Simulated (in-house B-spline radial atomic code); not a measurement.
# Ds³²⁺: excited configurations

Aim: the energies of several excited configurations of Ds³²⁺ above a reference configuration, each from its own self-consistent run.

Program: in-house B-spline radial atomic code version 1. Level of theory: Dirac-Hartree-Fock, average of configuration, Fermi nucleus, basis-set limit. These are calculated values, not measurements, unless marked.

## Step 1: What is computed

* element: darmstadtium (Z = 110)
* charge: +32
* electrons: 78
* configuration: [Xe] 4f14 5d10
* Hamiltonian: Dirac-Coulomb
* nucleus: Fermi, rms radius 6.052 fm

Outer shells as boxes (Hund's rule):

[Xe] 4f14 5d10
```
[Xe] core
4f [↑↓][↑↓][↑↓][↑↓][↑↓][↑↓][↑↓]
5d [↑↓][↑↓][↑↓][↑↓][↑↓]
```

Input settings:

```ini
Z = 110
electrons = 78.0
configuration = [Xe] 4f14 5d10
hamiltonian = dirac
method = hf
spin_polarised = False
nucleus = fermi
rms_radius = 6.0522139476378785
mass_number = 282
atomic_mass = 282.166174
speed_of_light = 137.035999084
```

This reference run was done before. Its total energy is -44608.323531 hartree, and its levels are (the highest eight at most):

```tsv
orbital	occupation	energy (eV)	<r> (bohr)
4d5/2	6	-2381.98	0.2746
4f5/2	6	-1891.60	0.2539
4f7/2	8	-1858.44	0.2590
5s1/2	2	-1618.32	0.4597
5p1/2	2	-1506.49	0.4654
5p3/2	4	-1295.29	0.5312
5d3/2	4	-1122.04	0.5484
5d5/2	6	-1088.36	0.5665
```

## Step 2: [Kr] 4d10 4f14 5s2 5p5 5d10 8p1

Changes to the settings of step 1:

```diff
@@ -2,3 +2,3 @@
 electrons = 78.0
-configuration = [Xe] 4f14 5d10
+configuration = [Kr] 4d10 4f14 5s2 5p5 5d10 8p1
 hamiltonian = dirac
```

Results of the run (chosen fields of its result record, rounded):

```text
status: converged
iterations: 9
energy [hartree]: {"total": -44571.2640939, "kinetic": 62435.7433932, "nuclear": -119474.086012, "coulomb": 13076.9602313, "exact_exchange": -609.881706436}
breit [hartree]: {"gaunt": 82.293, "retardation": -8.363409, "frequency_dependence": -2.353216}
qed [hartree]: {"self_energy": 78.59473, "uehling": -27.06273, "wichmann_kroll": 1.692659}
recoil [hartree]: 0.04323539
total_with_corrections [hartree]: -44446.4198347
orbitals [hartree, bohr; first row names the columns]:
  - ["name", "occ", "eps", "<r>"]
  - ["1s1/2", 2.0, -6770.0314, 0.010168]
  - ["2s1/2", 2.0, -1400.4451, 0.041708]
  - ["2p1/2", 2.0, -1361.6188, 0.032588]
  - ["2p3/2", 4.0, -1001.8213, 0.045582]
  - ["3s1/2", 2.0, -403.44902, 0.11017]
  - ["3p1/2", 2.0, -385.06027, 0.10213]
  - ["3p3/2", 4.0, -297.70685, 0.12514]
  - ["3d3/2", 4.0, -269.51867, 0.10689]
  - ["3d5/2", 6.0, -254.33124, 0.11321]
  - ["4s1/2", 2.0, -140.80311, 0.23586]
  - ["4p1/2", 2.0, -131.91762, 0.23173]
  - ["4p3/2", 4.0, -106.70282, 0.27248]
  - ["4d3/2", 4.0, -92.966464, 0.26335]
  - ["4d5/2", 6.0, -88.766973, 0.27429]
  - ["4f5/2", 6.0, -70.76379, 0.25353]
  - ["4f7/2", 8.0, -69.542859, 0.25859]
  - ["5s1/2", 2.0, -60.379287, 0.45804]
  - ["5p1/2", 1.6667, -56.369458, 0.46342]
  - ["5p3/2", 3.3333, -48.544161, 0.52829]
  - ["5d3/2", 4.0, -42.111542, 0.54525]
  - ["5d5/2", 6.0, -40.85164, 0.56294]
  - ["8p1/2", 0.33333, -13.693117, 1.7932]
  - ["8p3/2", 0.66667, -12.770646, 1.9236]
sum_r [bohr^k]: {"-1": 1086.867, "1": 21.58564, "2": 12.08682}
energy_minus_base [hartree]: 37.0594374
energy_minus_base_with_corrections [hartree]: 36.9807176
```

Wall time 1 s (1 thread, shared host).

energy_minus_base is the energy less that of the reference run.

## Step 3: [Xe] 4f14 5d9 9g1

Changes to the settings of step 2:

```diff
@@ -2,3 +2,3 @@
 electrons = 78.0
-configuration = [Kr] 4d10 4f14 5s2 5p5 5d10 8p1
+configuration = [Xe] 4f14 5d9 9g1
 hamiltonian = dirac
```

Result record:

```text
status: converged
iterations: 9
energy [hartree]: {"total": -44575.1606236, "kinetic": 62449.3066515, "nuclear": -119483.395313, "coulomb": 13069.7003465, "exact_exchange": -610.772308823}
breit [hartree]: {"gaunt": 82.34137, "retardation": -8.369437, "frequency_dependence": -2.35752}
qed [hartree]: {"self_energy": 78.6111, "uehling": -27.06627, "wichmann_kroll": 1.692942}
recoil [hartree]: 0.04319566
total_with_corrections [hartree]: -44450.2652464
orbitals [hartree, bohr; first row names the columns]:
  - ["name", "occ", "eps", "<r>"]
  - ["1s1/2", 2.0, -6770.0057, 0.010168]
  - ["2s1/2", 2.0, -1400.5267, 0.041709]
  - ["2p1/2", 2.0, -1361.6879, 0.032588]
  - ["2p3/2", 4.0, -1001.9109, 0.045582]
  - ["3s1/2", 2.0, -403.54793, 0.11017]
  - ["3p1/2", 2.0, -385.16434, 0.10213]
  - ["3p3/2", 4.0, -297.80631, 0.12513]
  - ["3d3/2", 4.0, -269.61197, 0.10689]
  - ["3d5/2", 6.0, -254.42353, 0.11321]
  - ["4s1/2", 2.0, -140.90148, 0.23586]
  - ["4p1/2", 2.0, -132.01916, 0.23157]
  - ["4p3/2", 4.0, -106.80904, 0.27217]
  - ["4d3/2", 4.0, -93.050579, 0.26376]
  - ["4d5/2", 6.0, -88.850259, 0.27473]
  - ["5s1/2", 2.0, -60.608875, 0.45832]
  - ["5p1/2", 2.0, -56.472958, 0.46375]
  - ["5p3/2", 4.0, -48.635973, 0.52894]
  - ["4f5/2", 6.0, -70.852116, 0.25359]
  - ["4f7/2", 8.0, -69.630183, 0.25865]
  - ["5d3/2", 3.6, -42.304879, 0.54497]
  - ["5d5/2", 5.4, -41.051861, 0.56271]
  - ["9g7/2", 0.44444, -7.2932059, 3.0813]
  - ["9g9/2", 0.55556, -7.2851625, 3.0851]
sum_r [bohr^k]: {"-1": 1086.952, "1": 22.74478, "2": 18.85641}
energy_minus_base [hartree]: 33.1629077
energy_minus_base_with_corrections [hartree]: 33.1353058
```

It took 1.4 s on 1 thread, shared host.

## Step 4: Run with [Xe] 4f13 5d10 7p1

Changes to the settings of step 3:

```diff
@@ -2,3 +2,3 @@
 electrons = 78.0
-configuration = [Xe] 4f14 5d9 9g1
+configuration = [Xe] 4f13 5d10 7p1
 hamiltonian = dirac
```

Result record:

```text
status: converged
iterations: 9
energy [hartree]: {"total": -44558.2845876, "kinetic": 62441.2665604, "nuclear": -119418.649564, "coulomb": 13026.9574697, "exact_exchange": -607.859053276}
breit [hartree]: {"gaunt": 82.37573, "retardation": -8.377391, "frequency_dependence": -2.360438}
qed [hartree]: {"self_energy": 78.62746, "uehling": -27.06942, "wichmann_kroll": 1.693155}
recoil [hartree]: 0.04322604
total_with_corrections [hartree]: -44433.3522656
orbitals [hartree, bohr; first row names the columns]:
  - ["name", "occ", "eps", "<r>"]
  - ["1s1/2", 2.0, -6770.6337, 0.010168]
  - ["2s1/2", 2.0, -1401.2884, 0.041712]
  - ["2p1/2", 2.0, -1362.4149, 0.032591]
  - ["2p3/2", 4.0, -1002.6943, 0.045586]
  - ["3s1/2", 2.0, -404.48406, 0.11017]
  - ["3p1/2", 2.0, -386.08737, 0.10212]
  - ["3p3/2", 4.0, -298.72597, 0.1251]
  - ["3d3/2", 4.0, -270.51906, 0.10687]
  - ["3d5/2", 6.0, -255.33553, 0.11318]
  - ["4s1/2", 2.0, -141.5417, 0.2354]
  - ["4p1/2", 2.0, -132.66235, 0.23107]
  - ["4p3/2", 4.0, -107.30319, 0.2714]
  - ["4d3/2", 4.0, -93.552347, 0.2625]
  - ["4d5/2", 6.0, -89.317338, 0.27332]
  - ["5s1/2", 2.0, -60.674643, 0.4564]
  - ["5p1/2", 2.0, -56.547911, 0.46162]
  - ["5p3/2", 4.0, -48.618992, 0.52638]
  - ["4f5/2", 5.5714, -71.474706, 0.25211]
  - ["4f7/2", 7.4286, -70.238914, 0.25709]
  - ["5d3/2", 4.0, -42.213028, 0.5422]
  - ["5d5/2", 6.0, -40.939477, 0.55996]
  - ["7p1/2", 0.33333, -19.506329, 1.2582]
  - ["7p3/2", 0.66667, -17.942018, 1.3687]
sum_r [bohr^k]: {"-1": 1086.364, "1": 21.20762, "2": 10.26297}
energy_minus_base [hartree]: 50.0389437
energy_minus_base_with_corrections [hartree]: 50.0482867
```

Wall time 0.98 s (1 thread, shared host).

## Step 5: [Xe] 4f14 5d9 9f1

Changes to the settings of step 4:

```diff
@@ -2,3 +2,3 @@
 electrons = 78.0
-configuration = [Xe] 4f13 5d10 7p1
+configuration = [Xe] 4f14 5d9 9f1
 hamiltonian = dirac
```

Result record:

```text
status: converged
iterations: 9
energy [hartree]: {"total": -44575.9431066, "kinetic": 62450.0928308, "nuclear": -119486.314783, "coulomb": 13071.050343, "exact_exchange": -610.771497474}
breit [hartree]: {"gaunt": 82.3428, "retardation": -8.369676, "frequency_dependence": -2.357503}
qed [hartree]: {"self_energy": 78.61097, "uehling": -27.06624, "wichmann_kroll": 1.69294}
recoil [hartree]: 0.04319534
total_with_corrections [hartree]: -44451.046617
orbitals [hartree, bohr; first row names the columns]:
  - ["name", "occ", "eps", "<r>"]
  - ["1s1/2", 2.0, -6769.9788, 0.010168]
  - ["2s1/2", 2.0, -1400.4992, 0.041709]
  - ["2p1/2", 2.0, -1361.6606, 0.032588]
  - ["2p3/2", 4.0, -1001.8835, 0.045582]
  - ["3s1/2", 2.0, -403.52421, 0.11017]
  - ["3p1/2", 2.0, -385.14008, 0.10213]
  - ["3p3/2", 4.0, -297.78436, 0.12513]
  - ["3d3/2", 4.0, -269.58839, 0.1069]
  - ["3d5/2", 6.0, -254.40049, 0.11322]
  - ["4s1/2", 2.0, -140.88798, 0.23586]
  - ["4p1/2", 2.0, -132.00531, 0.23157]
  - ["4p3/2", 4.0, -106.79645, 0.27218]
  - ["4d3/2", 4.0, -93.037343, 0.26377]
  - ["4d5/2", 6.0, -88.837273, 0.27474]
  - ["5s1/2", 2.0, -60.596218, 0.45831]
  - ["5p1/2", 2.0, -56.460225, 0.46373]
  - ["5p3/2", 4.0, -48.622369, 0.52893]
  - ["4f5/2", 6.0, -70.838037, 0.25359]
  - ["4f7/2", 8.0, -69.616316, 0.25865]
  - ["5d3/2", 3.6, -42.291089, 0.54495]
  - ["5d5/2", 5.4, -41.037899, 0.56269]
  - ["9f5/2", 0.42857, -8.0907863, 2.8884]
  - ["9f7/2", 0.57143, -8.0565312, 2.9013]
sum_r [bohr^k]: {"-1": 1086.979, "1": 22.55699, "2": 17.50427}
energy_minus_base [hartree]: 32.3804247
energy_minus_base_with_corrections [hartree]: 32.3539352
```

It took 1.1 s on 1 thread, shared host.

## Step 6: Run with [Xe] 4f14 5d9 6d1

Changes to the settings of step 5:

```diff
@@ -2,3 +2,3 @@
 electrons = 78.0
-configuration = [Xe] 4f14 5d9 9f1
+configuration = [Xe] 4f14 5d9 6d1
 hamiltonian = dirac
```

Result record:

```text
status: converged
iterations: 9
energy [hartree]: {"total": -44591.83418, "kinetic": 62466.1934347, "nuclear": -119573.196071, "coulomb": 13126.2769676, "exact_exchange": -611.108510921}
breit [hartree]: {"gaunt": 82.3577, "retardation": -8.372303, "frequency_dependence": -2.357462}
qed [hartree]: {"self_energy": 78.61016, "uehling": -27.06578, "wichmann_kroll": 1.692912}
recoil [hartree]: 0.04321193
total_with_corrections [hartree]: -44466.9257346
orbitals [hartree, bohr; first row names the columns]:
  - ["name", "occ", "eps", "<r>"]
  - ["1s1/2", 2.0, -6769.1845, 0.010168]
  - ["2s1/2", 2.0, -1399.7124, 0.041709]
  - ["2p1/2", 2.0, -1360.8707, 0.032589]
  - ["2p3/2", 4.0, -1001.0995, 0.045582]
  - ["3s1/2", 2.0, -402.77251, 0.11018]
  - ["3p1/2", 2.0, -384.38504, 0.10213]
  - ["3p3/2", 4.0, -297.03794, 0.12514]
  - ["3d3/2", 4.0, -268.83553, 0.1069]
  - ["3d5/2", 6.0, -253.65025, 0.11322]
  - ["4s1/2", 2.0, -140.17242, 0.23589]
  - ["4p1/2", 2.0, -131.28945, 0.2316]
  - ["4p3/2", 4.0, -106.0891, 0.27224]
  - ["4d3/2", 4.0, -92.330214, 0.26383]
  - ["4d5/2", 6.0, -88.1327, 0.27481]
  - ["5s1/2", 2.0, -59.940613, 0.4586]
  - ["5p1/2", 2.0, -55.807711, 0.46404]
  - ["5p3/2", 4.0, -47.985632, 0.52948]
  - ["4f5/2", 6.0, -70.12631, 0.2537]
  - ["4f7/2", 8.0, -68.905729, 0.25877]
  - ["5d3/2", 3.6, -41.661952, 0.54573]
  - ["5d5/2", 5.4, -40.413528, 0.56358]
  - ["6d3/2", 0.4, -24.273789, 0.95678]
  - ["6d5/2", 0.6, -23.760764, 0.97876]
sum_r [bohr^k]: {"-1": 1087.768, "1": 20.64492, "2": 9.161218}
energy_minus_base [hartree]: 16.4893513
energy_minus_base_with_corrections [hartree]: 16.4748176
```

Run time: 0.98 s. Hardware: 1 thread, shared host.

## Step 7: Energies above the reference

| net move | configuration | energy above the reference (eV) | with Breit, QED, recoil (eV) | largest <r> (bohr) |
| --- | --- | --- | --- | --- |
| 5d → 6d | [Xe] 4f14 5d9 6d1 | 448.70 | 448.30 | 0.979 |
| 5d → 9f | [Xe] 4f14 5d9 9f1 | 881.12 | 880.40 | 2.90 |
| 5d → 9g | [Xe] 4f14 5d9 9g1 | 902.41 | 901.66 | 3.09 |
| 5p → 8p | [Kr] 4d10 4f14 5s2 5p5 5d10 8p1 | 1008.44 | 1006.30 | 1.92 |
| 4f → 7p | [Xe] 4f13 5d10 7p1 | 1361.63 | 1361.88 | 1.37 |

Quantum defects of the promoted electron, δ = n − ζ/√(−2ε) with ζ = 33 and ε its orbital energy in hartree:

| promotion | δ |
| --- | --- |
| 5d → 6d | 1.233 |
| 5d → 9f | 0.786 |
| 5d → 9g | 0.357 |
| 5p → 8p | 1.548 |
| 4f → 7p | 1.569 |

**Reading.** At the bottom stands 5d → 6d (448.70 eV), at the top 4f → 7p (1361.63 eV). 1 of them lies more than 2 % above the ionisation threshold that Koopmans' theorem gives (1088.36 eV), where such states can decay by emitting an electron. Two partly filled shells share a symmetry and can mix in the average, which may lower the energy, for: 5d → 6d; 5p → 8p. These are averages over configurations, without correlation, not spectroscopic levels.
